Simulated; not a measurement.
# BrH4HfNO2: single points with varied inputs

Aim: run BrH4HfNO2 under a spread of inputs, and see what each costs and gives.

Method: the settings change from run to run; program: unnamed code, Gaussian basis.

2 further runs of the same task are left out: 2 for a known fault of the program.

### 1 The molecule

The structure was relaxed beforehand with PBE0-D4 in a triple-zeta def2 set. Hf takes a core potential in def2 sets; no spin-orbit term is included.

SMILES `[NH2][Hf]([OH])([OH])[Br]`, 9 atoms, charge 0, spin multiplicity 1.

Atoms are counted from 1 here; the program's logs count them from 0.

Bond lengths: N1–Hf2 2.023 Å, N1–H6 1.010 Å, N1–H7 1.010 Å, Hf2–O3 1.912 Å, Hf2–O4 1.912 Å, Hf2–Br5 2.545 Å, O3–H8 0.951 Å, O4–H9 0.951 Å. Angles: Hf2–N1–H6 125.5°, Hf2–N1–H7 125.5°, H6–N1–H7 109.0°, N1–Hf2–O3 106.8°, N1–Hf2–O4 106.7°, N1–Hf2–Br5 110.0°, O3–Hf2–O4 115.9°, O3–Hf2–Br5 108.6°, O4–Hf2–Br5 108.7°, Hf2–O3–H8 166.6°, Hf2–O4–H9 166.3°.

### 2 revPBE/def2-TZVPP

This run has multiplicity 3, restricted open-shell orbitals, finite nuclei, D3(BJ) with three-body dispersion.

Input file in.yaml:

```yaml
crystal:
  periodic: [false, false, false]
  atoms:
    - {symbol: N, position_ang: [-0.229195, 0.867698, 1.414863]}
    - {symbol: Hf, position_ang: [-0.029373, 0.042602, -0.421123]}
    - {symbol: O, position_ang: [1.816002, -0.415539, -0.623259]}
    - {symbol: O, position_ang: [-1.266731, -1.412659, -0.508056]}
    - {symbol: Br, position_ang: [-0.645305, 1.744590, -2.210143]}
    - {symbol: H, position_ang: [0.496374, 1.354502, 1.921485]}
    - {symbol: H, position_ang: [-1.064616, 0.840827, 1.981815]}
    - {symbol: H, position_ang: [2.653421, -0.800815, -0.857938]}
    - {symbol: H, position_ang: [-1.730576, -2.221195, -0.697665]}
basis:
  gaussian: {orbitals: def2-TZVPP, nuclear_model: gaussian}
magnetization: {spin_polarized: false, initial_magnetization: 2}
hamiltonian: {xc: {name: revPBE}, dispersion: d3bjatm}
output: {forces: true}
```

Launch:

```bash
$ dft run in.yaml --threads 4 --pin off --events-out ev --progress --plain --max-ram 10444MiB
```

What it wrote, shortened:

```text
Functional definition: revPBE
  name "revPBE"
  cite "Zhang & Yang, Phys. Rev. Lett. 80, 890 (1998) doi:10.1103/PhysRevLett.80.890"
  cite "Perdew, Burke & Ernzerhof, Phys. Rev. Lett. 77, 3865 (1996) doi:10.1103/PhysRevLett.77.3865"
[...]
1427 factors; their error is unknown
[...]
mean field -76999.96580603 eV, -2829.6965509203 hartree, gradient 1.2e-5 eV, S^2 2.000000; 10 other end points of the search recorded, 0 dependent functions left out
[...]
reference -76999.96589546 eV, -2829.6965542069 hartree; 38, 36 occupied and 215, 217 virtual orbitals, 1427 factors
Total energy: -77000.35307678 eV, -2829.7107828578 hartree
Atom 0 at    -0.229195     0.867698     1.414863 Å, force    -0.059380     0.451829     1.960470 eV/Å
Atom 1 at    -0.029373     0.042602    -0.421123 Å, force     0.253846    -0.975937    -2.170460 eV/Å
Atom 2 at     1.816002    -0.415539    -0.623259 Å, force     0.037810     0.435579     0.206776 eV/Å
Atom 3 at    -1.266731    -1.412659    -0.508056 Å, force    -0.281488     0.337377     0.222006 eV/Å
Atom 4 at    -0.645305     1.744590    -2.210143 Å, force    -0.133834     0.317902    -0.854224 eV/Å
Atom 5 at     0.496374     1.354502     1.921485 Å, force     0.750397     0.443838     0.451825 eV/Å
Atom 6 at    -1.064616     0.840827     1.981815 Å, force    -0.855084    -0.085356     0.534264 eV/Å
Atom 7 at     2.653421    -0.800815    -0.857938 Å, force     0.711741    -0.278050    -0.197423 eV/Å
Atom 8 at    -1.730576    -2.221195    -0.697665 Å, force    -0.424007    -0.647181    -0.153235 eV/Å
Dipole moment:     0.116162    -0.313374     0.400713 e Å
```

It took 21 s on 4 threads of Intel Xeon Platinum 8488C, shared host; peak memory 0.61 GiB.

Largest force 2.393 eV/Å, dipole 2.51 D.

### 3 B97M-V/def2-TZVPD

Options: unrestricted orbitals.

in.yaml, as its differences from that of step 2:

```diff
@@ -13,5 +13,5 @@
 basis:
-  gaussian: {orbitals: def2-TZVPP, nuclear_model: gaussian}
-magnetization: {spin_polarized: false, initial_magnetization: 2}
-hamiltonian: {xc: {name: revPBE}, dispersion: d3bjatm}
+  gaussian: {orbitals: def2-TZVPD}
+magnetization: {spin_polarized: true, initial_magnetization: 0}
+hamiltonian: {xc: {name: B97M-V}}
 output: {forces: true}
```

The command is unchanged.

What it wrote, shortened:

```text
Functional definition: B97M-V
  name "B97M-V"
  cite "Mardirossian & Head-Gordon, J. Chem. Phys. 142, 074111 (2015) doi:10.1063/1.4907719"
  cite "Becke, J. Chem. Phys. 107, 8554 (1997) doi:10.1063/1.475007"
  cite "Vydrov & Van Voorhis, J. Chem. Phys. 133, 244103 (2010) doi:10.1063/1.3521275"
  # Of w^i u^j: cxij and so on, Table III.
[...]
  gx(w, u) = cx00 + cx01*u + cx02*u^2 + (cx10 + cx11*u)*w
  gss(w, u) = css00 + css02*u^2 + css10*w + (css32*w^3 + css42*w^4)*u^2
  gos(w, u) = cos00 + cos01*u + cos03*u^3 + cos10*w + cos32*w^3*u^2
[...]
      + integral(e_c_pw_mod_opposite_spin*gos(b97_w_opposite, b97_u_opposite)) + vv10(b, c)
1538 factors; their error is unknown
[...]
mean field -76998.26507703 eV, -2829.6340502823 hartree, gradient 8.2e-5 eV, S^2 0.000000; 0 other end points of the search recorded, 0 dependent functions left out
[...]
Total energy: -76998.26518210 eV, -2829.6340541436 hartree
Atom 0 at    -0.229195     0.867698     1.414863 Å, force    -0.019234     0.087196     0.241766 eV/Å
Atom 1 at    -0.029373     0.042602    -0.421123 Å, force    -0.014809     0.029249    -0.152839 eV/Å
Atom 2 at     1.816002    -0.415539    -0.623259 Å, force     0.276691    -0.081163    -0.040677 eV/Å
Atom 3 at    -1.266731    -1.412659    -0.508056 Å, force    -0.178051    -0.228694    -0.024245 eV/Å
Atom 4 at    -0.645305     1.744590    -2.210143 Å, force    -0.024688     0.066432    -0.080330 eV/Å
Atom 5 at     0.496374     1.354502     1.921485 Å, force    -0.155429    -0.049989     0.008323 eV/Å
Atom 6 at    -1.064616     0.840827     1.981815 Å, force     0.154353     0.053033    -0.003855 eV/Å
Atom 7 at     2.653421    -0.800815    -0.857938 Å, force    -0.082572     0.041412     0.028037 eV/Å
Atom 8 at    -1.730576    -2.221195    -0.697665 Å, force     0.043739     0.082523     0.023819 eV/Å
Dipole moment:     0.204870    -0.585792     0.394668 e Å
```

It took 15 s on 4 threads of Intel Xeon Platinum 8488C, shared host; peak memory 0.79 GiB.

Largest force 0.291 eV/Å, dipole 3.53 D, ⟨S²⟩ 0.000.

### 4 SVWN5/def2-TZVP

Options: multiplicity 3, the search for lower states set to full.

in.yaml, as its differences from that of step 3:

```diff
@@ -13,5 +13,5 @@
 basis:
-  gaussian: {orbitals: def2-TZVPD}
-magnetization: {spin_polarized: true, initial_magnetization: 0}
-hamiltonian: {xc: {name: B97M-V}}
-output: {forces: true}
+  gaussian: {orbitals: def2-TZVP}
+magnetization: {spin_polarized: true, initial_magnetization: 2}
+hamiltonian: {xc: {name: SVWN5}}
+scf: {lower_state_search: full}
```

The command is unchanged.

What it wrote, shortened:

```text
Functional definition: SVWN5
  name "SVWN5"
  cite "Dirac, Proc. Camb. Phil. Soc. 26, 376 (1930) doi:10.1017/S0305004100016108"
  cite "Slater, Phys. Rev. 81, 385 (1951) doi:10.1103/PhysRev.81.385"
  cite "Vosko, Wilk & Nusair, Can. J. Phys. 58, 1200 (1980) doi:10.1139/p80-159"
[...]
1354 factors; their error is unknown
[...]
mean field -76865.66850575 eV, -2824.7612161649 hartree, gradient 3.8e-6 eV, S^2 2.002069; 14 other end points of the search recorded, 0 dependent functions left out
reference -76865.66856086 eV, -2824.7612181903 hartree; 38, 36 occupied and 167, 169 virtual orbitals, 1354 factors
Total energy: -76865.66856086 eV, -2824.7612181903 hartree
```

Wall time 13 s (4 threads of Intel Xeon Platinum 8488C, shared host); peak memory 0.63 GiB.

⟨S²⟩ 2.002.

### 5 MP2/def2-SVPD

in.yaml, as its differences from that of step 4:

```diff
@@ -13,5 +13,5 @@
 basis:
-  gaussian: {orbitals: def2-TZVP}
-magnetization: {spin_polarized: true, initial_magnetization: 2}
-hamiltonian: {xc: {name: SVWN5}}
-scf: {lower_state_search: full}
+  gaussian: {orbitals: def2-SVPD}
+hamiltonian: {xc: {name: HF}}
+correlation: {method: mp2}
+output: {forces: true}
```

The command is unchanged.

What it wrote, shortened:

```text
Functional definition: HF
  name "HF"
  cite "Fock, Z. Phys. 61, 126 (1930) doi:10.1007/BF01340294"
  parent pbe
[...]
1665 factors; integrals over basis functions are off by at most 1.2e-3 eV
[...]
mean field -76904.98017729 eV, -2826.2058934475 hartree, gradient 4.0e-6 eV, S^2 0.000000; 0 other end points of the search recorded, 0 dependent functions left out
12 core orbitals not correlated: weight in the atoms' cores, before any rotation towards them, 1.000 or more for the frozen orbitals, at most 0.000 for the correlated occupied ones
reference -76904.98017729 eV, -2826.2058934475 hartree; 25, 25 occupied and 137, 137 virtual orbitals, 1665 factors
second order -29.12220692 eV of doubles, -0.00000000 eV of singles
[...]
Total energy: -76934.10238421 eV, -2827.2761148122 hartree
Atom 0 at    -0.229195     0.867698     1.414863 Å, force     0.037826    -0.132634    -0.163915 eV/Å
Atom 1 at    -0.029373     0.042602    -0.421123 Å, force    -0.147390     0.450061    -0.047825 eV/Å
Atom 2 at     1.816002    -0.415539    -0.623259 Å, force     0.103645    -0.061731    -0.018952 eV/Å
Atom 3 at    -1.266731    -1.412659    -0.508056 Å, force    -0.048636    -0.110343    -0.013382 eV/Å
Atom 4 at    -0.645305     1.744590    -2.210143 Å, force    -0.024668     0.065652    -0.087177 eV/Å
Atom 5 at     0.496374     1.354502     1.921485 Å, force     0.250414     0.203409     0.203379 eV/Å
Atom 6 at    -1.064616     0.840827     1.981815 Å, force    -0.308075     0.020551     0.225080 eV/Å
Atom 7 at     2.653421    -0.800815    -0.857938 Å, force     0.398950    -0.110038    -0.060656 eV/Å
Atom 8 at    -1.730576    -2.221195    -0.697665 Å, force    -0.262066    -0.324927    -0.036551 eV/Å
Dipole moment:     0.210781    -0.601088     0.419782 e Å
```

Run time: 4.9 s. Hardware: 4 threads of Intel Xeon Platinum 8488C, shared host; peak memory 0.64 GiB.

Largest force 0.476 eV/Å, dipole 3.66 D.

### 6 HF/def2-mTZVPP

Set apart from the defaults: high accuracy.

in.yaml, as its differences from that of step 5:

```diff
@@ -13,5 +13,4 @@
 basis:
-  gaussian: {orbitals: def2-SVPD}
+  gaussian: {orbitals: def2-mTZVPP}
 hamiltonian: {xc: {name: HF}}
-correlation: {method: mp2}
-output: {forces: true}
+accuracy: high
```

Launched as before.

What it wrote:

```text
Functional definition: HF
  name "HF"
  cite "Fock, Z. Phys. 61, 126 (1930) doi:10.1007/BF01340294"
  parent pbe
  exchange = exact_x
  correlation = 0
3156 factors; integrals over basis functions are off by at most 1.0e-7 eV
mean field evaluation 1: about -76912.4182 eV, gradient 6.2e1 eV
mean field evaluation 2: about -76912.4599 eV, gradient 6.3e1 eV
mean field evaluation 4: about -76919.1263 eV, gradient 3.2e0 eV
mean field evaluation 8: about -76919.1712 eV, gradient 3.4e-1 eV
mean field evaluation 16: about -76919.1716 eV, gradient 2.8e-8 eV
mean field -76919.17160337 eV, -2826.7274187368 hartree, gradient 2.8e-8 eV, S^2 0.000000; 0 other end points of the search recorded, 0 dependent functions left out
reference -76919.17160337 eV, -2826.7274187368 hartree; 37, 37 occupied and 127, 127 virtual orbitals, 3156 factors
Total energy: -76919.17160337 eV, -2826.7274187368 hartree
```

It took 3.5 s on 4 threads of Intel Xeon Platinum 8488C, shared host; peak memory 0.84 GiB.

### 7 B3LYP/def2-SVPD

This run has charge +1, multiplicity 2, the search for lower states set to full.

in.yaml, as its differences from that of step 6:

```diff
@@ -13,4 +13,7 @@
 basis:
-  gaussian: {orbitals: def2-mTZVPP}
-hamiltonian: {xc: {name: HF}}
-accuracy: high
+  gaussian: {orbitals: def2-SVPD}
+total_charge: 1
+magnetization: {spin_polarized: true, initial_magnetization: 1}
+hamiltonian: {xc: {name: B3LYP}}
+scf: {lower_state_search: full}
+output: {forces: true}
```

Launched as before.

What it wrote, shortened:

```text
Functional definition: B3LYP
  name "B3LYP"
  cite "Stephens, Devlin, Chabalowski & Frisch, J. Phys. Chem. 98, 11623 (1994) doi:10.1021/j100096a001"
  cite "Becke, Phys. Rev. A 38, 3098 (1988) doi:10.1103/PhysRevA.38.3098"
  cite "Lee, Yang & Parr, Phys. Rev. B 37, 785 (1988) doi:10.1103/PhysRevB.37.785"
  cite "Vosko, Wilk & Nusair, Can. J. Phys. 58, 1200 (1980) doi:10.1139/p80-159"
[...]
1665 factors; integrals over basis functions are off by at most 1.2e-3 eV
[...]
mean field -76989.14058721 eV, -2829.2987314664 hartree, gradient 1.3e-5 eV, S^2 0.764066; 11 other end points of the search recorded, 0 dependent functions left out
[...]
reference -76989.14090451 eV, -2829.2987431267 hartree; 37, 36 occupied and 137, 138 virtual orbitals, 1665 factors
Total energy: -76989.14090451 eV, -2829.2987431267 hartree
Atom 0 at    -0.229195     0.867698     1.414863 Å, force    -0.256095     0.954157     1.412176 eV/Å
Atom 1 at    -0.029373     0.042602    -0.421123 Å, force     0.562696    -2.039622    -2.596033 eV/Å
Atom 2 at     1.816002    -0.415539    -0.623259 Å, force    -0.826889     0.362764     0.262728 eV/Å
Atom 3 at    -1.266731    -1.412659    -0.508056 Å, force     0.474813     0.784069     0.212269 eV/Å
Atom 4 at    -0.645305     1.744590    -2.210143 Å, force    -0.121968     0.374079    -0.008712 eV/Å
Atom 5 at     0.496374     1.354502     1.921485 Å, force     0.494750     0.340602     0.439539 eV/Å
Atom 6 at    -1.064616     0.840827     1.981815 Å, force    -0.569427    -0.007505     0.480411 eV/Å
Atom 7 at     2.653421    -0.800815    -0.857938 Å, force     0.549046    -0.245722    -0.117188 eV/Å
Atom 8 at    -1.730576    -2.221195    -0.697665 Å, force    -0.306926    -0.522823    -0.085189 eV/Å
Dipole moment:     0.088717    -0.165572     0.918578 e Å
```

It took 30 s on 4 threads of Intel Xeon Platinum 8488C, shared host; peak memory 0.89 GiB.

Largest force 3.349 eV/Å, ⟨S²⟩ 0.764.

### 8 revPBE/def2-mTZVP

Options: charge -1, multiplicity 2.

in.yaml, as its differences from that of step 7:

```diff
@@ -13,7 +13,5 @@
 basis:
-  gaussian: {orbitals: def2-SVPD}
-total_charge: 1
+  gaussian: {orbitals: def2-mTZVP}
+total_charge: -1
 magnetization: {spin_polarized: true, initial_magnetization: 1}
-hamiltonian: {xc: {name: B3LYP}}
-scf: {lower_state_search: full}
-output: {forces: true}
+hamiltonian: {xc: {name: revPBE}}
```

The command is unchanged.

What it wrote:

```text
Functional definition: revPBE
  name "revPBE"
  cite "Zhang & Yang, Phys. Rev. Lett. 80, 890 (1998) doi:10.1103/PhysRevLett.80.890"
  cite "Perdew, Burke & Ernzerhof, Phys. Rev. Lett. 77, 3865 (1996) doi:10.1103/PhysRevLett.77.3865"
  parameter kappa = 1.245
  parameter beta = 0.06672455060314922
  exchange = pbe_x(kappa = kappa, mu = beta*pi^2/3)
  correlation = pbe_c(beta = beta)
1312 factors; their error is unknown
mean field evaluation 1: about -76989.4764 eV, gradient 6.2e1 eV
mean field evaluation 2: about -76861.6280 eV, gradient 1.8e2 eV
mean field evaluation 4: about -77001.7829 eV, gradient 1.8e1 eV
mean field evaluation 8: about -77003.4024 eV, gradient 2.5e-1 eV
mean field evaluation 16: about -77003.3665 eV, gradient 2.6e-3 eV
mean field evaluation 32: about -77003.2583 eV, gradient 1.9e0 eV
mean field -77003.36648530 eV, -2829.8215235784 hartree, gradient 4.5e-5 eV, S^2 0.750715; 6 other end points of the search recorded, 0 dependent functions left out
reference -77003.36656859 eV, -2829.8215266393 hartree; 38, 37 occupied and 113, 114 virtual orbitals, 1312 factors
Total energy: -77003.36656859 eV, -2829.8215266393 hartree
```

It took 3.8 s on 4 threads of Intel Xeon Platinum 8488C, shared host.

⟨S²⟩ 0.751.

### 9 The runs in one table

```csv
level,charge,multiplicity,geometry,functions,energy (eV),time
revPBE/def2-TZVPP,0,3,relaxed,253,-77000.353,21 s
B97M-V/def2-TZVPD,0,1,relaxed,253,-76998.265,15 s
SVWN5/def2-TZVP,0,3,relaxed,205,-76865.669,13 s
MP2/def2-SVPD,0,1,relaxed,174,-76934.102,4.9 s
HF/def2-mTZVPP,0,1,relaxed,164,-76919.172,3.5 s
B3LYP/def2-SVPD,1,2,relaxed,174,-76989.141,30 s
revPBE/def2-mTZVP,-1,2,relaxed,151,-77003.367,3.8 s
```

### 10 Outcome

| quantity | value |
| --- | --- |
| runs | 7 |
| quickest | HF/def2-mTZVPP, 3.5 s |
| slowest | B3LYP/def2-SVPD, 30 s |
| spread of total energies, same state and geometry | 79.1 eV |
| dipole, same state and geometry | 3.53 to 3.66 D |

What this shows: B3LYP/def2-SVPD took 8 times as long as HF/def2-mTZVPP. The jobs differ in tasks and options as well as level. The totals spread over 79 eV; they can't be compared across methods or bases. At the PBE0-D4/def2-TZVP geometry and in the same state, runs without warnings or point charges leave forces up to 0.48 eV/Å (MP2/def2-SVPD).
